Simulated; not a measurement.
# La2CdAu2: relaxation and properties

The task, for La2CdAu2: find the equilibrium cell and compute bands, density of states and charges.

Program: an electronic-structure code. Level of theory: DFT PBEsol, scalar-relativistic, plane waves, PAW. These are calculated values, not measurements.

## Step 1: The structure to begin with

Symmetry: P4/mbm, No. 127, tetragonal system. Conventional cell: a = 8.155 Å, b = 8.155 Å, c = 4.003 Å, α = 90.00°, β = 90.00°, γ = 90.00°. Around La (site symmetry m2m) lie 6 Au at 3.05 to 3.18 Å. Cd (site symmetry 4/m) has 4 Au at 3.21 Å and 8 La at 3.62 Å in its first shell of neighbours. Au (site symmetry m2m) is surrounded by 1 Au at 2.96 Å and 6 La at 3.05 to 3.18 Å and 2 Cd at 3.21 Å.

As a file:

```cif
data_structure
_symmetry_space_group_name_H-M 'P 1'
_symmetry_Int_Tables_number 1
_cell_length_a 8.1551
_cell_length_b 8.1551
_cell_length_c 4.0034
_cell_angle_alpha 90.000
_cell_angle_beta 90.000
_cell_angle_gamma 90.000
_cell_volume 266.25
loop_
_atom_site_label
_atom_site_type_symbol
_atom_site_fract_x
_atom_site_fract_y
_atom_site_fract_z
_atom_site_occupancy
La1 La 0.67199 0.17199 0.50000 1
La2 La 0.32801 0.82801 0.50000 1
La3 La 0.17199 0.32801 0.50000 1
La4 La 0.82801 0.67199 0.50000 1
Cd1 Cd 0.00000 0.00000 0.00000 1
Cd2 Cd 0.50000 0.50000 0.00000 1
Au1 Au 0.12823 0.62823 0.00000 1
Au2 Au 0.87177 0.37177 0.00000 1
Au3 Au 0.62823 0.87177 0.00000 1
Au4 Au 0.37177 0.12823 0.00000 1
```

Source of the structure: the Materials Project (structure only).

(A quick probe on a coarse mesh, which set the mesh and smearing, is not shown.)

## Step 3: Full relaxation

Contents of input.yaml:

```yaml
crystal:
  lattice:
    - [8.15512079, 0.0, 0.0]
    - [0.0, 8.15512079, 0.0]
    - [0.0, 0.0, 4.00338191]
  atoms:
    - { symbol: La, position: [0.67199361, 0.17199361, 0.5] }
    - { symbol: La, position: [0.32800639, 0.82800639, 0.5] }
    - { symbol: La, position: [0.17199361, 0.32800639, 0.5] }
    - { symbol: La, position: [0.82800639, 0.67199361, 0.5] }
    - { symbol: Cd, position: [0.0, 0.0, 0.0] }
    - { symbol: Cd, position: [0.5, 0.5, 0.0] }
    - { symbol: Au, position: [0.12823064, 0.62823064, 0.0] }
    - { symbol: Au, position: [0.87176936, 0.37176936, 0.0] }
    - { symbol: Au, position: [0.62823064, 0.87176936, 0.0] }
    - { symbol: Au, position: [0.37176936, 0.12823064, 0.0] }
basis:
  ecutwfc: 420
kpoints:
  mp_grid: { grid: [6, 6, 10] }
hamiltonian:
  xc: pbesol
scf:
  occupations: { method: gaussian, width: 0.1 }
output:
  forces: true
  stress: true
  eigenvalues: true
  write_density: true
  write_potential: true
  elf: true
  volumetric_format: npy
relax:
  adjacent_minimum: "off"
  f_tol: 0.005
  max_steps: 80
  cell: { stress_tol: 0.05 }
```

On the command line:

```console
> dft run input.yaml --threads 4 --pin off --max-ram 10240MiB --backend cpu --events-out ev --progress --plain --runs-dir out
```

Further runs follow: bands, states and charges.

**Question.** What will these runs give? Wanted: relaxed cell; volume; gap; states at the Fermi level; Bader charges.

As calculated:

| quantity | value |
| --- | --- |
| relaxed cell | a = 8.056 Å, b = 8.056 Å, c = 3.945 Å, α = 90.00°, β = 90.00°, γ = 90.00° |
| space group (0.01 Å) | P4/mbm (No. 127) |
| volume | 25.60 Å³/atom |
| gap | none (metal) |
| states at the Fermi level | 8.34 per eV per cell |
| Bader charges | La +1.41, Cd -0.35, Au -1.23 e |

In words: The cell shrank by 3.8 % in volume on relaxing. Against the measured lattice constant a of La2CdAu2, 8.092 Å (powder; quoted in “Antiferromagnetic ordering in heavy fermion system Ce2Au2Cd”, 2005, arxiv:cond-mat/0509703), the calculated 8.056 Å is off by -0.4 %. Against the measured lattice constant c of La2CdAu2, 4.0027 Å (powder; quoted in “Antiferromagnetic ordering in heavy fermion system Ce2Au2Cd”, 2005, arxiv:cond-mat/0509703), the calculated 3.945 Å is off by -1.4 %. That is the cell relaxed with PBEsol, without thermal expansion or zero-point motion. Bands cross the Fermi level: a metal at this level of theory. Of the projected weight within 0.25 eV of the Fermi level, the largest part is La 5d (72 %). The projections leave out shells that the potentials don't hold, such as empty d states. Bader charges go up to 1.4 e. These runs have no spin-orbit coupling; with Au, La it would split and shift bands.

**Sources of the measured values.**

“Antiferromagnetic ordering in heavy fermion system Ce2Au2Cd”, 2005, arxiv:cond-mat/0509703 quotes, for a powder of La2CdAu2: lattice constant a 8.092 Å; lattice constant c 4.0027 Å.

Wall-clock times with 10 atoms in the input: PBEsol single point (2 runs), 3.4 to 86 s each; PBEsol cell relaxation, 2 min. They ran on 4 threads of AMD EPYC 7R43 (Zen 3). The times give a sense of scale, and aren't a controlled comparison. The hosts were shared with other jobs. The program was a development build.
